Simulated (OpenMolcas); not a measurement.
# Cr²⁺ among point charges: CASSCF and CASPT2 levels and susceptibility

How does a field of 6 point charges split the states of Cr²⁺, and what χT follows?

Program: OpenMolcas 26.06. Level of theory: state-averaged CASSCF and CASPT2, spin-orbit coupling by RASSI with atomic mean-field integrals. These are calculated values, not measurements, unless marked.

## (1) What is computed

| Quantity | Value |
| --- | --- |
| Species | Cr²⁺ (chromium, Z = 24, 22 electrons) |
| Basis | ANO-RCC-VTZP [6s5p3d2f1g], 59 functions |
| Scalar Hamiltonian | DKH2, point nucleus |
| Inactive shells | 1s 2s 2p 3s 3p |
| Active space | 4 electrons in 5 orbitals (3d) |
| Some configurations of this space | 3d⁴ |
| Orbitals | optimised for each spin and parity, averaged over all roots |

The outer shells:

3d4
```
3d [↑ ][↑ ][↑ ][↑ ][  ]
```

The ion sits among 6 point charges of -1.2 e arranged as a trigonal prism (D3h), 2.08 Å from the ion, with a polar angle of 46.6° against the regular 49.1°.

The work runs as a chain of OpenMolcas steps in one folder; each step below is one input file. Labels, J, g values, rates, χT and fits are worked out afterwards by a script from the matrices that RASSI stores.

## (2) One- and two-electron integrals

Input file a.inp:

```
&GATEWAY
Coord
1

Cr 0.0 0.0 0.0
Basis=ANO-RCC-VTZP
Group=NoSym
NoMove
AngMom=0.0 0.0 0.0
AMFI
XField
6 Angstrom 0
1.512397 0.000000 1.427955 -1.200000
-0.756199 1.309774 1.427955 -1.200000
-0.756199 -1.309774 1.427955 -1.200000
1.512397 0.000000 -1.427955 -1.200000
-0.756199 1.309774 -1.427955 -1.200000
-0.756199 -1.309774 -1.427955 -1.200000
&SEWARD
```

On the command line:

```bash
$ OMP_NUM_THREADS=1 MOLCAS_MEM=1689 MOLCAS_PROJECT=a pymolcas a.inp > a.log
```

Log:

```text
Basis set label: CR.ANO-RCC...6S5P3D2F1G.

      Electronic valence basis set:
      ------------------
      Associated Effective Charge  24.000000 au
      Associated Actual Charge     24.000000 au
      Nuclear Model: Point charge

      Shell  nPrim  nBasis  Cartesian Spherical Contaminant
         s      21       6        X
         p      15       5        X
         d      10       3                 X
         f       6       2                 X
         g       4       1                 X
                  Relativistic Douglas-Kroll-Hess integrals:
                    - DKH order of Hamiltonian: 2
                    - DKH order of Properties : 0
                  Atomic mean-field integrals
```

## (3) CASSCF: quintets, 5 roots

Input file a.inp:

```
&RASSCF
FileOrb=start.orb
Symmetry=1
Spin=5
nActEl=4 0 0
Inactive=9
Ras2=5
CIRoot=5 5 1
SDav=5
CIMx=300
Iter=120 100
PrWF=0.3
OrbListing=Nothing
MaxOrb=0
>>> COPY $Project.JobIph JOB001
```

On the command line:

```bash
$ OMP_NUM_THREADS=1 MOLCAS_MEM=1689 MOLCAS_PROJECT=a pymolcas a.inp > a.log
```

start.orb holds the contracted functions of the basis, ordered by shell, or the orbitals of the step before.

Log, shortened:

```text
[...]
      Number of active orbitals                  5
[...]
      Spin quantum number                      2.0
[...]
      Active orbitals                            5
[...]
      Number of CSFs                             5
      Number of root(s) required                 5
[...]
      Convergence after 12 iterations
[...]
      Natural orbitals and occupation numbers for root  1
      sym 1:   1.000000   1.000000   1.000000   0.000000   1.000000
      Natural orbitals and occupation numbers for root  2
      sym 1:   1.000000  -0.000000   1.000000   1.000000   1.000000
      Natural orbitals and occupation numbers for root  3
      sym 1:   1.000000   1.000000  -0.000000   1.000000   1.000000
::    RASSCF root number  1 Total energy:  -1052.55271668
::    RASSCF root number  2 Total energy:  -1052.55271666
::    RASSCF root number  3 Total energy:  -1052.54658187
::    RASSCF root number  4 Total energy:  -1052.52898964
::    RASSCF root number  5 Total energy:  -1052.52898963
```

## (4) CASSCF: triplets, 45 roots

Input file a.inp:

```
&RASSCF
FileOrb=start.orb
Symmetry=1
Spin=3
nActEl=4 0 0
Inactive=9
Ras2=5
CIRoot=45 45 1
SDav=45
CIMx=300
Iter=120 100
PrWF=0.3
OrbListing=Nothing
MaxOrb=0
>>> COPY $Project.JobIph JOB002
```

On the command line:

```bash
$ OMP_NUM_THREADS=1 MOLCAS_MEM=1689 MOLCAS_PROJECT=a pymolcas a.inp > a.log
```

Log, shortened:

```text
[...]
      Number of active orbitals                  5
[...]
      Spin quantum number                      1.0
[...]
      Active orbitals                            5
[...]
      Number of CSFs                            45
      Number of root(s) required                45
[...]
      Convergence after 10 iterations
[...]
      Natural orbitals and occupation numbers for root  1
      sym 1:   0.959431   0.127095   1.826949   0.127095   0.959431
      Natural orbitals and occupation numbers for root  2
      sym 1:   0.997318   0.500015   1.000029   0.499985   1.002653
      Natural orbitals and occupation numbers for root  3
      sym 1:   1.002653   0.499987   1.000029   0.500014   0.997318
::    RASSCF root number  1 Total energy:  -1052.46400288
::    RASSCF root number  2 Total energy:  -1052.46396792
::    RASSCF root number  3 Total energy:  -1052.46396792
[...]
::    RASSCF root number 27 Total energy:  -1052.41914977
::    RASSCF root number 28 Total energy:  -1052.41914977
::    RASSCF root number 29 Total energy:  -1052.41612890
::    RASSCF root number 30 Total energy:  -1052.41612890
```

## (5) CASSCF: singlets, 50 roots

Input file a.inp:

```
&RASSCF
FileOrb=start.orb
Symmetry=1
Spin=1
nActEl=4 0 0
Inactive=9
Ras2=5
CIRoot=50 50 1
SDav=50
CIMx=300
Iter=120 100
PrWF=0.3
OrbListing=Nothing
MaxOrb=0
>>> COPY $Project.JobIph JOB003
```

On the command line:

```bash
$ OMP_NUM_THREADS=1 MOLCAS_MEM=1689 MOLCAS_PROJECT=a pymolcas a.inp > a.log
```

Log, shortened:

```text
[...]
      Number of active orbitals                  5
[...]
      Spin quantum number                      0.0
[...]
      Active orbitals                            5
[...]
      Number of CSFs                            50
      Number of root(s) required                50
[...]
      Convergence after 10 iterations
[...]
      Natural orbitals and occupation numbers for root  1
      sym 1:   0.999686   0.086603   1.830519   0.083490   0.999702
      Natural orbitals and occupation numbers for root  2
      sym 1:   0.999764   0.083491   1.830519   0.086602   0.999624
      Natural orbitals and occupation numbers for root  3
      sym 1:   0.994187   0.500039   0.999939   0.500021   1.005814
::    RASSCF root number  1 Total energy:  -1052.42385452
::    RASSCF root number  2 Total energy:  -1052.42385452
::    RASSCF root number  3 Total energy:  -1052.41957898
[...]
::    RASSCF root number 27 Total energy:  -1052.36906143
::    RASSCF root number 28 Total energy:  -1052.35143579
::    RASSCF root number 29 Total energy:  -1052.35140389
::    RASSCF root number 30 Total energy:  -1052.34536791
```

## (6) State interaction with spin-orbit coupling

Input file a.inp:

```
&RASSI
NrOfJobIphs=3 5 45 50
1 2 3 4 5
1 2 3 4 5 6 7 8 9 10 11 12 13 14 15 16 17 18 19 20 21 22 23 24 25 26 27
28 29 30 31 32 33 34 35 36 37 38 39 40 41 42 43 44 45
1 2 3 4 5 6 7 8 9 10 11 12 13 14 15 16 17 18 19 20 21 22 23 24 25 26 27
28 29 30 31 32 33 34 35 36 37 38 39 40 41 42 43 44 45 46 47 48 49 50
IphNames
JOB001
JOB002
JOB003
EJob
SpinOrbit
DIPRint=1.0
SOCoupling=1000.0
Subsets=2
Property=9
'ANGMOM' 1 'ANGMOM' 2 'ANGMOM' 3 'MLTPL  1' 1 'MLTPL  1' 2 'MLTPL  1' 3
'AMFI' 1 'AMFI' 2 'AMFI' 3
SOProperty=3
'ANGMOM' 1 'ANGMOM' 2 'ANGMOM' 3
```

Log, shortened:

```text
SPIN-FREE ENERGIES:
  (Shifted by EMIN (a.u.) =      -1052.5527166837)
 SF State       Relative EMIN(au)   Rel lowest level(eV)    D:o, cm**(-1)      L_eff
     1             0.0000000000        0.0000000000              0.0000         2.0
     2             0.0000000287        0.0000007806              0.0063         2.0
     3             0.0061348104        0.1669366963           1346.4353         2.0
     4             0.0237270477        0.6456458586           5207.4850         2.0
     5             0.0237270493        0.6456459018           5207.4854         2.0
     6             0.0887138067        2.4140256608          19470.4300         4.3
     7             0.0887487635        2.4149768812          19478.1021         5.0
     8             0.0887487635        2.4149768812          19478.1021         5.0
     9             0.0926635886        2.5215047005          20337.3070         4.4
    10             0.0926635886        2.5215047005          20337.3070         4.4
[...]
Eigenvalues of complex Hamiltonian:
   -----------------------------------
  (Shifted by EMIN (a.u.) =      -1052.5527166837)
 SO State       Relative EMIN(au)   Rel lowest level(eV)    D:o, cm**(-1)     J-value
     1            -0.0006991455        0.0000000000              0.0000         1.9
     2            -0.0006991446        0.0000000246              0.0002         1.9
     3            -0.0005696593        0.0035234988             28.4189         2.2
     4            -0.0003316829        0.0099991650             80.6487         2.7
     5            -0.0001564156        0.0147684314            119.1154         2.6
     6            -0.0001563882        0.0147691776            119.1215         2.6
     7             0.0001495987        0.0230955048            186.2778         2.5
     8             0.0001495987        0.0230955049            186.2778         2.5
     9             0.0005284708        0.0334051393            269.4306         2.1
    10             0.0005284707        0.0334051386            269.4306         2.1
    11             0.0061806979        0.1872100761           1509.9511         2.5
[...]
```

These steps took 20 s in all on 1 thread, shared host.

Spin-free states, with their symmetry labels:

| state | degeneracy | E (cm-1) | free-ion L (%) |
| --- | --- | --- | --- |
| 5E | 2 | 0 | D (100) |
| 5A1 | 1 | 1346 | D (100) |
| 5E | 2 | 5207 | D (100) |
| 3A2 | 1 | 19470 | H (66) |
| 3E | 2 | 19478 | H (100) |
| 3E | 2 | 20337 | H (59) |
| 3A1 | 1 | 20721 | H (68) |
| 3A2 | 1 | 20737 | H (68) |
| 3E | 2 | 20872 | H (88) |
| 3E | 2 | 21809 | H (89) |
| 3E | 2 | 21937 | F (51) |
| 3E | 2 | 23741 | G (46) |
| 3A2 | 1 | 24103 | P (52) |
| 3A2 | 1 | 24434 | F (76) |
| 3A1 | 1 | 24501 | F (76) |
| 3E | 2 | 24576 | F (58) |
| 3A2 | 1 | 25933 | P (36) |
| 3A1 | 1 | 27400 | G (93) |
| 3E | 2 | 27976 | G (58) |
| 3A1 | 1 | 28029 | G (53) |
| 3A2 | 1 | 28040 | G (55) |
| 1E | 2 | 28282 | I (75) |
| 1E | 2 | 29220 | I (100) |
| 3E | 2 | 29315 | G (89) |

With spin-orbit coupling:

```
E (cm-1)  Degeneracy  Label  2S+1                g
     0.0           2      E     5   0.00 0.00 5.86
    28.4           1     A1     5                 
    80.6           1     A2     5                 
   119.1           2      E     5   0.00 0.00 2.16
   186.3           2      E     5   0.00 0.00 6.03
   269.4           2            5  0.00 0.00 10.01
    1510           2      E     5   0.00 0.00 7.98
    1530           2      E     5   0.00 0.00 3.99
    1537           1     A1     5                 
    5115           2            5   0.00 0.00 4.03
    5238           2      E     5   0.00 0.00 0.02
    5358           2      E     5   0.00 0.00 3.98
    5474           2            5   0.00 0.00 7.98
    5588           2      E     5  0.00 0.00 11.99
   19483           2      E     3   0.00 0.00 5.94
   19576           1     A1     3                 
   19609           2      E     3   0.00 0.00 3.59
   19617           2      E     3   0.00 0.00 9.54
   19748           2            3  0.00 0.00 13.93
   20247           1     A2     3                 
   20249           1     A1     3                 
   20395           2      E     3   0.00 0.00 3.77
   20629           2      E     3                 
   20759           2      E     3   0.00 0.00 9.88
```

The table of states holds 24 of 66 computed; the rest, higher up, is left out. Labels of spin-orbit levels are those of the rotation subgroup (D3 for D3h). Principal g values are given for doublets only; a zero marks a field direction without first-order Zeeman splitting.

Powder χT (cm³ K/mol): 1.14 at 2 K, 1.24 at 5 K, 1.40 at 10 K, 1.59 at 20 K, 1.84 at 50 K, 2.12 at 100 K, 2.32 at 150 K, 2.46 at 200 K, 2.56 at 250 K, 2.64 at 300 K.

## (7) CASPT2: IPEA 0.25, imaginary shift 0.1 (closed shells correlated: 3s 3p)

Input file a.inp:

```
>>> COPY JOB001 $Project.JobIph
&CASPT2
Multistate=5 1 2 3 4 5
NoMult
Frozen=5
IPEA=0.25
Imaginary=0.1
MaxIter=60
WThr=0.0 0.3 0.05
PrWF=0.5
NoMix
>>> COPY JOB002 $Project.JobIph
&CASPT2
Multistate=45 1 2 3 4 5 6 7 8 9 10 11 12 13 14 15 16 17 18 19 20 21 22
23 24 25 26 27 28 29 30 31 32 33 34 35 36 37 38 39 40 41 42 43 44 45
NoMult
Frozen=5
IPEA=0.25
Imaginary=0.1
MaxIter=60
WThr=0.0 0.3 0.05
PrWF=0.5
NoMix
>>> COPY JOB003 $Project.JobIph
&CASPT2
Multistate=50 1 2 3 4 5 6 7 8 9 10 11 12 13 14 15 16 17 18 19 20 21 22
23 24 25 26 27 28 29 30 31 32 33 34 35 36 37 38 39 40 41 42 43 44 45 46
47 48 49 50
NoMult
Frozen=5
IPEA=0.25
Imaginary=0.1
MaxIter=60
WThr=0.0 0.3 0.05
PrWF=0.5
NoMix
```

Log, shortened:

```text
[...]
      Active orbitals                            5
[...]
      E2 (Variational):          -0.3868434105
      Total energy:           -1052.9395600942
[...]
::    CASPT2 Root  1     Total energy:  -1052.93956009
::    CASPT2 Root  2     Total energy:  -1052.93955926
[...]
::    CASPT2 Root 27     Total energy:  -1052.78856226
::    CASPT2 Root 28     Total energy:  -1052.76913874
::    CASPT2 Root 29     Total energy:  -1052.76914316
::    CASPT2 Root 30     Total energy:  -1052.76113343
```

This run took 21 s in all on 1 thread, shared host.

SS-CASPT2: lowest energy less the reference's lowest, -0.3868 hartree; reference weights 0.912 to 0.947.

States without spin-orbit coupling:

| state | degeneracy | E (cm-1) | free-ion L (%) |
| --- | --- | --- | --- |
| 5E | 2 | 0 | D (100) |
| 5A1 | 1 | 2083 | D (100) |
| 5E | 2 | 5620 | D (100) |
| 3E | 2 | 15632 | H (100) |
| 3E | 2 | 16755 | H (59) |
| 3A2 | 1 | 16921 | H (66) |
| 3E | 2 | 16996 | F (51) |
| 3A2 | 1 | 17161 | H (68) |
| 3A1 | 1 | 17168 | H (68) |
| 3E | 2 | 17795 | H (88) |
| 3E | 2 | 19250 | G (46) |
| 3E | 2 | 19587 | H (89) |
| 3A2 | 1 | 20042 | F (76) |
| 3A1 | 1 | 20043 | F (76) |
| 3A2 | 1 | 20114 | P (52) |
| 3E | 2 | 20946 | F (58) |
| 3A2 | 1 | 22277 | P (36) |
| 1A1 | 1 | 22745 | G (92) |
| 3A1 | 1 | 23831 | G (93) |
| 1E | 2 | 23996 | I (75) |
| 1E | 2 | 24040 | I (100) |
| 3A2 | 1 | 24316 | G (55) |
| 3A1 | 1 | 24381 | G (53) |
| 1E | 2 | 24388 | G (98) |

With spin-orbit coupling:

```tsv
E (cm-1)	Degeneracy	Label	2S+1	g
0	2	E	5	0.00 0.00 5.93
36	1	A1	5	
74	1	A2	5	
120	2	E	5	0.00 0.00 2.08
190	2	E	5	0.00 0.00 6.01
260	2		5	0.00 0.00 10.01
2230	2	E	5	0.00 0.00 8.00
2250	2	E	5	0.00 0.00 4.00
2250	1	A1	5	
5520	2		5	0.00 0.00 4.03
5640	2	E	5	0.00 0.00 0.02
5760	2	E	5	0.00 0.00 3.98
5880	2		5	0.00 0.00 7.98
5990	2	E	5	0.00 0.00 11.99
15630	2	E	3	0.00 0.00 5.93
15770	2	E	3	0.00 0.00 9.94
15900	2		3	0.00 0.00 13.94
16660	1	A1	3	
16660	1	A2	3	
16770	2	E	3	0.00 0.00 4.02
16830	1	A1	3	
16940	2	E	3	0.00 0.00 1.01
16990	1	A2	3	
17040	2	E	3	0.00 0.00 3.53
```

Powder χT (cm³ K/mol): 1.16 at 2 K, 1.24 at 5 K, 1.38 at 10 K, 1.59 at 20 K, 1.90 at 50 K, 2.20 at 100 K, 2.40 at 150 K, 2.53 at 200 K, 2.63 at 250 K, 2.70 at 300 K.

## (8) The methods side by side

A. CASSCF
B. SS-CASPT2, IPEA 0.25, imaginary shift 0.1 (closed shells correlated: 3s 3p)

| method | ground state | first state of that spin (cm-1) | first gap with spin-orbit (cm-1) | χT at 300 K |
| --- | --- | --- | --- | --- |
| A | 5E | 5A1 1346 | 28.4 | 2.64 |
| B | 5E | 5A1 2083 | 36.1 | 2.70 |

## (9) Summary of results

| quantity | value |
| --- | --- |
| method | SS-CASPT2, IPEA 0.25, imaginary shift 0.1 (closed shells correlated: 3s 3p) |
| spin-free ground state | 5E, 2-fold in its orbital part |
| first state of the same spin within the active space | 5A1 at 2080 cm⁻¹ |
| lowest level | 2-fold E, g = 0.00, 0.00, 5.93 |
| next level | 36.1 cm⁻¹ |
| χT at 300 K | 2.70 cm³ K/mol |
| effective moment at 300 K | 4.65 μB |

Cost by method:

| method | time of its own steps | time with the reference |
| --- | --- | --- |
| A. CASSCF | 20 s | 20 s |
| B. SS-CASPT2, IPEA 0.25, imaginary shift 0.1, +3s 3p | 21 s | 40 s |

Times are of one thread on a shared host.

In words: The spin-free ground state (5E) comes to 100 % from free-ion D terms and keeps the highest spin of the shell. χT at 300 K is 2.70, against 3.01 cm³ K/mol for the spin alone, so spin-orbit coupling lowers it. An active space of the d shell alone favours high spin; real ions in strong fields can be low spin. CASPT2 does not keep the components of a term degenerate, and the means are used. The field of point charges can differ much from that of real complexes. With metal d orbitals alone active, the gaps between spin states are rough; where two lie within a few thousand cm-1, their order is open. This is an electrostatic model: the charges have no orbitals.
